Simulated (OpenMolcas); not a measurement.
# Pt⁵⁺ among point charges: CASSCF and CASPT2 levels and susceptibility, part 2 of 2

How does a field of 4 point charges split the states of Pt⁵⁺, and what χT follows?

OpenMolcas 26.06; ANO-RCC-VDZP, DKH2, active space 5 electrons in 5 orbitals (5d), orbitals: per spin and parity. Surroundings: 4 point charges of -2.5 e arranged as a tetrahedron (Td), 2.26 Å from the ion.

## (7) CASPT2: IPEA 0.25, imaginary shift 0.1 (closed shells correlated: 4f 5s 5p)

The input, a.inp:

```
>>> COPY JOB001 $Project.JobIph
&CASPT2
Multistate=1 1
Frozen=23
IPEA=0.25
Imaginary=0.1
MaxIter=60
WThr=0.0 0.3 0.05
PrWF=0.5
NoMix
>>> COPY JOB002 $Project.JobIph
&CASPT2
Multistate=24 1 2 3 4 5 6 7 8 9 10 11 12 13 14 15 16 17 18 19 20 21 22
23 24
NoMult
Frozen=23
IPEA=0.25
Imaginary=0.1
MaxIter=60
WThr=0.0 0.3 0.05
PrWF=0.5
NoMix
>>> COPY JOB003 $Project.JobIph
&CASPT2
Multistate=75 1 2 3 4 5 6 7 8 9 10 11 12 13 14 15 16 17 18 19 20 21 22
23 24 25 26 27 28 29 30 31 32 33 34 35 36 37 38 39 40 41 42 43 44 45 46
47 48 49 50 51 52 53 54 55 56 57 58 59 60 61 62 63 64 65 66 67 68 69 70
71 72 73 74 75
NoMult
Frozen=23
IPEA=0.25
Imaginary=0.1
MaxIter=60
WThr=0.0 0.3 0.05
PrWF=0.5
NoMix
```

Log:

```text
Orbital specifications:
      -----------------------

      Symmetry species                           1
                                                 a
      Frozen orbitals                           23
      Inactive orbitals                         11
      Active orbitals                            5
      Secondary orbitals                        20
      Deleted orbitals                           0
      Number of basis functions                 59
Type of calculation                        SS-CASPT2
      Fock operator                              state-specific
      IPEA shift                                 0.25
      Real shift                                 0.00
      Imaginary shift                            0.10
      The input orbitals will be transformed to quasi-canonical
Reference energy:      -18402.0184598270
      E2 (Non-variational):      -0.2262328251
      Shift correction:          -0.0000730589
      E2 (Variational):          -0.2263058840
      Total energy:          -18402.2447657110
      Residual norm:              0.0000000456
      Reference weight:           0.96272
      Contributions to the CASPT2 correlation energy
      Active & Virtual Only:         -0.0367333872
      One Inactive Excited:          -0.1026580410
      Two Inactive Excited:          -0.0868413970
::    CASPT2 Root  1     Total energy: -18402.24476571
Orbital specifications:
      -----------------------

      Symmetry species                           1
                                                 a
      Frozen orbitals                           23
      Inactive orbitals                         11
      Active orbitals                            5
      Secondary orbitals                        20
      Deleted orbitals                           0
      Number of basis functions                 59
Type of calculation                        SS-CASPT2
      Fock operator                              state-specific
      IPEA shift                                 0.25
      Real shift                                 0.00
      Imaginary shift                            0.10
      The input orbitals will be transformed to quasi-canonical
Reference energy:      -18401.8846316745
      E2 (Non-variational):      -0.2337884193
      Shift correction:          -0.0000855412
      E2 (Variational):          -0.2338739605
      Total energy:          -18402.1185056350
      Residual norm:              0.0000007994
      Reference weight:           0.96063
      Contributions to the CASPT2 correlation energy
      Active & Virtual Only:         -0.0400145396
      One Inactive Excited:          -0.1054003555
      Two Inactive Excited:          -0.0883735242
Reference energy:      -18401.8846316745
      E2 (Non-variational):      -0.2337908444
      Shift correction:          -0.0000857361
      E2 (Variational):          -0.2338765805
      Total energy:          -18402.1185082550
      Residual norm:              0.0000008004
      Reference weight:           0.96062
      Contributions to the CASPT2 correlation energy
      Active & Virtual Only:         -0.0400168714
      One Inactive Excited:          -0.1054014774
      Two Inactive Excited:          -0.0883724955
::    CASPT2 Root  1     Total energy: -18402.11850564
::    CASPT2 Root  2     Total energy: -18402.11850826
::    CASPT2 Root  3     Total energy: -18402.11860842
::    CASPT2 Root  4     Total energy: -18402.11631978
::    CASPT2 Root  5     Total energy: -18402.11633343
::    CASPT2 Root  6     Total energy: -18402.11628762
::    CASPT2 Root  7     Total energy: -18402.11553801
::    CASPT2 Root  8     Total energy: -18402.11590227
::    CASPT2 Root  9     Total energy: -18402.11581466
::    CASPT2 Root 10     Total energy: -18402.09549938
::    CASPT2 Root 11     Total energy: -18402.09524967
::    CASPT2 Root 12     Total energy: -18402.09546509
::    CASPT2 Root 13     Total energy: -18402.09225020
::    CASPT2 Root 14     Total energy: -18402.09224713
::    CASPT2 Root 15     Total energy: -18402.09233603
::    CASPT2 Root 16     Total energy: -18402.09158026
::    CASPT2 Root 17     Total energy: -18402.09155823
::    CASPT2 Root 18     Total energy: -18402.03601587
::    CASPT2 Root 19     Total energy: -18402.03426691
::    CASPT2 Root 20     Total energy: -18402.03469804
::    CASPT2 Root 21     Total energy: -18402.03462377
::    CASPT2 Root 22     Total energy: -18402.03376934
::    CASPT2 Root 23     Total energy: -18402.03359106
::    CASPT2 Root 24     Total energy: -18402.03372804
Orbital specifications:
      -----------------------

      Symmetry species                           1
                                                 a
      Frozen orbitals                           23
      Inactive orbitals                         11
      Active orbitals                            5
      Secondary orbitals                        20
      Deleted orbitals                           0
      Number of basis functions                 59
Type of calculation                        SS-CASPT2
      Fock operator                              state-specific
      IPEA shift                                 0.25
      Real shift                                 0.00
      Imaginary shift                            0.10
      The input orbitals will be transformed to quasi-canonical
Reference energy:      -18401.8257846467
      E2 (Non-variational):      -0.2334378469
      Shift correction:          -0.0000786390
      E2 (Variational):          -0.2335164860
      Total energy:          -18402.0593011327
      Residual norm:              0.0000004330
      Reference weight:           0.96109
      Contributions to the CASPT2 correlation energy
      Active & Virtual Only:         -0.0374893823
      One Inactive Excited:          -0.1109204721
      Two Inactive Excited:          -0.0850279926
Reference energy:      -18401.8257846467
      E2 (Non-variational):      -0.2333395481
      Shift correction:          -0.0000784995
      E2 (Variational):          -0.2334180477
      Total energy:          -18402.0592026944
      Residual norm:              0.0000004334
      Reference weight:           0.96113
      Contributions to the CASPT2 correlation energy
      Active & Virtual Only:         -0.0374630706
      One Inactive Excited:          -0.1108668185
      Two Inactive Excited:          -0.0850096591
::    CASPT2 Root  1     Total energy: -18402.05930113
::    CASPT2 Root  2     Total energy: -18402.05920269
::    CASPT2 Root  3     Total energy: -18402.05926910
::    CASPT2 Root  4     Total energy: -18402.05786677
::    CASPT2 Root  5     Total energy: -18402.05774568
::    CASPT2 Root  6     Total energy: -18402.05786096
::    CASPT2 Root  7     Total energy: -18402.05787049
::    CASPT2 Root  8     Total energy: -18402.05690784
::    CASPT2 Root  9     Total energy: -18402.05691461
::    CASPT2 Root 10     Total energy: -18402.05684709
::    CASPT2 Root 11     Total energy: -18402.05605729
::    CASPT2 Root 12     Total energy: -18402.05594171
::    CASPT2 Root 13     Total energy: -18402.05589670
::    CASPT2 Root 14     Total energy: -18402.04545055
::    CASPT2 Root 15     Total energy: -18402.04523495
::    CASPT2 Root 16     Total energy: -18402.04535088
::    CASPT2 Root 17     Total energy: -18402.04138699
::    CASPT2 Root 18     Total energy: -18402.04141891
::    CASPT2 Root 19     Total energy: -18402.03496250
::    CASPT2 Root 20     Total energy: -18402.03491014
::    CASPT2 Root 21     Total energy: -18402.03491988
::    CASPT2 Root 22     Total energy: -18402.03277849
::    CASPT2 Root 23     Total energy: -18402.03060960
::    CASPT2 Root 24     Total energy: -18402.03056165
::    CASPT2 Root 25     Total energy: -18402.03067782
::    CASPT2 Root 26     Total energy: -18402.01840081
::    CASPT2 Root 27     Total energy: -18402.01837560
::    CASPT2 Root 28     Total energy: -18402.01838759
::    CASPT2 Root 29     Total energy: -18402.01822070
::    CASPT2 Root 30     Total energy: -18402.01796077
```

Time for this run: 23 s (1 thread of Arm Neoverse V1, shared host).

SS-CASPT2: lowest energy less the reference's lowest, -0.2263 hartree; reference weights 0.954 to 0.963.

Spin-free states, with their symmetry labels:

```
state  degeneracy  E (cm-1)  free-ion L (%)
  6A1           1         0         S (100)
  4T1           3     27703          G (91)
  4T2           3     28192         G (100)
   4E           2     28292         G (100)
  4A1           1     28362         G (100)
  4T1           3     32781          P (91)
  4T2           3     33467          D (99)
   4E           2     33623         D (100)
  2T2           3     40714          I (91)
  2A2           1     41020          I (94)
  2T1           3     41029          I (96)
  2T2           3     41234          I (97)
   2E           2     41429          I (99)
  2A1           1     41452         I (100)
  2T2           3     43768          D (65)
   2E           2     44633          D (92)
  4A2           1     45815         F (100)
  2T1           3     46053          F (92)
  4T1           3     46141         F (100)
  4T2           3     46324          F (98)
  2A2           1     46526          F (94)
  2T2           3     47000          F (55)
  2T1           3     49684          H (80)
   2E           2     49749          H (53)
```

With spin-orbit coupling:

```
E (cm-1)  Degeneracy  Label  2S+1               g
       0           4     Γ8     6                
      52           2     Γ7     6  3.18 3.18 3.18
   19000           4     Γ8     4                
   20340           2     Γ7     4  1.71 1.71 1.71
   26850           2     Γ6     4  2.28 2.28 2.28
   26990           4     Γ8     4                
   27250           2     Γ7     4  2.67 2.67 2.67
   27610           4     Γ8     4                
   28730           2     Γ7     4  3.06 3.06 3.06
   28840           4     Γ8     4                
   28860           2     Γ6     4  4.33 4.33 4.33
   29300           4     Γ8     4                
   29580           2     Γ7     4  2.51 2.51 2.51
   29890           4     Γ8     4                
   29920           2     Γ6     4  3.78 3.78 3.78
   30500           4     Γ8     4                
   30920           4     Γ8     4                
   32500           2     Γ6     4  1.92 1.92 1.92
   36020           2     Γ7     4  3.72 3.72 3.72
   36960           4     Γ8     4                
   37550           2     Γ6     4  2.97 2.97 2.97
   38850           4     Γ8     4                
   38920           2     Γ7     4  2.06 2.06 2.06
   42440           2     Γ6     4  0.03 0.03 0.03
```

Powder χT (cm³ K/mol): 2.54 at 2 K, 2.66 at 5 K, 2.86 at 10 K, 3.22 at 20 K, 3.72 at 50 K, 3.89 at 100 K, 3.94 at 150 K, 3.95 at 200 K, 3.96 at 250 K, 3.97 at 300 K.

A ligand-field fit to the states below 45000 cm-1 gives 10Dq = -1912 cm-1, B = 748 cm-1 and C = 3954 cm-1 (C/B = 5.28), with a deviation of 727 cm-1.

## (8) The methods side by side

A. CASSCF
B. SS-CASPT2, IPEA 0.25, imaginary shift 0.1 (closed shells correlated: 4f 5s 5p)

```
method  ground state  first gap with spin-orbit (cm-1)  χT at 300 K
     A           6A1                              36.2         4.04
     B           6A1                              52.0         3.97
```

## (9) Summary of results

What follows sums up all 2 parts.

| quantity | value |
| --- | --- |
| method | SS-CASPT2, IPEA 0.25, imaginary shift 0.1 (closed shells correlated: 4f 5s 5p) |
| spin-free ground state | 6A1, 1-fold in its orbital part |
| lowest level | 4-fold Γ8 |
| next level | 52.0 cm⁻¹ |
| χT at 300 K | 3.97 cm³ K/mol |
| effective moment at 300 K | 5.63 μB |

Cost by method:

```
                                                 method  time of its own steps  time with the reference
                                              A. CASSCF                   31 s                     31 s
B. SS-CASPT2, IPEA 0.25, imaginary shift 0.1, +4f 5s 5p                   23 s                     54 s
```

Times are of one thread on a shared host.

In words: The spin-free ground state (6A1) comes to 100 % from free-ion S terms and keeps the highest spin of the shell. χT at 300 K is 3.97, against 4.39 cm³ K/mol for the spin alone, so spin-orbit coupling lowers it. An active space of the d shell alone favours high spin; real ions in strong fields can be low spin. A ligand-field fit to the states below 45000 cm-1 gives 10Dq = -1912 cm-1, B = 748 cm-1 and C = 3954 cm-1 (C/B = 5.28), with a deviation of 727 cm-1. CASPT2 does not keep the components of a term degenerate, and the means are used. The field of point charges can differ much from that of real complexes. This is an electrostatic model: the charges have no orbitals.
